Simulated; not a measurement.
Relaxation of a periodic cell of 17 atoms, NaLi₄Mg₄In₈ (host LiMgIn2, host structure Fm-3m, interstitial Na), to a largest force component of 0.03 eV/Å in at most 60 steps.

The calculation used an electronic-structure code, DFT PBE-D3(BJ), scalar-relativistic, plane waves, PAW. Settings: cutoff 420 eV, k mesh 3x3x3, gaussian smearing 0.1 eV, no spin polarisation.

```xyz
17
Lattice="6.9845 0.0000 0.0000 0.0000 6.9845 0.0000 0.0000 0.0000 6.9845" Properties=species:S:1:pos:R:3:forces:R:3
Li 3.492 3.492 3.492 2.12 -1.10 0.01
Mg 0.000 0.000 0.000 -0.03 0.10 0.00
In 1.746 1.746 1.746 -0.01 -0.06 -0.07
In 5.238 5.238 5.238 0.03 -0.03 -0.05
Li 0.000 0.000 3.492 -0.06 0.08 0.00
Mg 3.492 3.492 0.000 0.04 -0.03 0.00
In 5.238 5.238 1.746 0.03 -0.03 0.05
In 1.746 1.746 5.238 -0.01 -0.06 0.07
Li 0.000 3.492 0.000 -0.02 -0.02 0.00
Mg 3.492 0.000 3.492 0.10 0.16 0.00
In 5.238 1.746 5.238 -0.01 0.00 -0.02
In 1.746 5.238 1.746 0.18 4.83 -10.20
Li 3.492 0.000 0.000 0.02 0.07 0.00
Mg 0.000 3.492 3.492 -4.94 -2.67 0.02
In 1.746 5.238 5.238 0.17 4.60 9.80
In 5.238 1.746 1.746 -0.01 0.00 0.02
Na 1.709 4.412 3.484 2.40 -5.84 0.36
```

**Question.** Where does it end, and by what steps?

**Answer.** It converged. The force dipped under the threshold on the way, but the program's further checks kept it going. Limits of this set-up: coarse k mesh, a small cell, in which the defect meets its images. After 20 steps the energy has fallen by 8.196 eV; Li1 moved furthest, 1.57 Å. The start is strongly strained (largest force component 10 eV/Å), so its close contacts needn't be bonds. Parted: Li1–In3 (3.02 → 4.44 Å), Li1–In8 (3.02 → 3.69 Å), Li1–In12 (3.02 → 4.83 Å), Li1–In15 (3.02 → 4.29 Å), Li5–Na17 (3.09 → 4.68 Å), In11–Mg14 (3.02 → 3.99 Å). Joined: Li1–Li5 (4.94 → 3.06 Å), Mg6–Na17 (4.02 → 3.18 Å), In16–Na17 (4.70 → 3.27 Å).

| step | energy less start (eV) | largest force component (eV/Å) | accepted |
| --- | --- | --- | --- |
| 0 | 0.0000 | 10.196 | yes |
| 1 | -4.0581 | 4.651 | yes |
| 2 | -6.4525 | 1.546 | yes |
| 3 | -7.2121 | 0.647 | yes |
| 4 | -7.4979 | 0.442 | yes |
| 5 | -7.6872 | 0.451 | yes |
| 6 | -7.8560 | 0.242 | yes |
| 7 | -7.9966 | 0.195 | yes |
| 8 | -8.0627 | 0.182 | yes |
| 9 | -8.0870 | 0.469 | yes |
| 10 | -8.1107 | 0.073 | yes |
| 11 | -8.1455 | 0.043 | yes |
| 12 | -8.1543 | 0.064 | yes |
| 13 | -8.1691 | 0.060 | yes |
| 14 | -8.1738 | 0.038 | yes |
| 15 | -8.1853 | 0.040 | yes |
| 16 | -8.1843 | 0.212 | no |
| 17 | -8.1923 | 0.028 | yes |
| 18 | -8.1937 | 0.048 | yes |
| 19 | -8.1956 | 0.010 | yes |
| 20 | -8.1956 | 0.010 | yes |

```xyz
17
Lattice="6.9845 0.0000 0.0000 0.0000 6.9845 0.0000 0.0000 0.0000 6.9845" Properties=species:S:1:pos:R:3
Li 4.878 2.933 3.971
Mg -0.222 -0.116 -0.128
In 1.399 1.780 1.473
In 4.980 5.349 5.094
Li -0.352 0.445 3.654
Mg 3.232 3.745 -0.036
In 5.264 5.171 1.842
In 1.682 1.702 5.332
Li -0.176 3.613 -0.383
Mg 3.445 0.286 3.211
In 4.689 1.343 5.753
In 1.312 5.567 1.808
Li 3.310 -0.308 0.372
Mg 0.215 3.573 3.604
In 1.716 5.600 5.116
In 5.270 1.947 1.578
Na 2.975 3.691 3.131
```

Whether the end is a true minimum wasn't checked by a vibrational analysis.

The run took 89 s on 4 threads of Intel(R) Xeon(R) 6975P-C (Granite Rapids), on a shared host, peak memory 1.2 GiB.
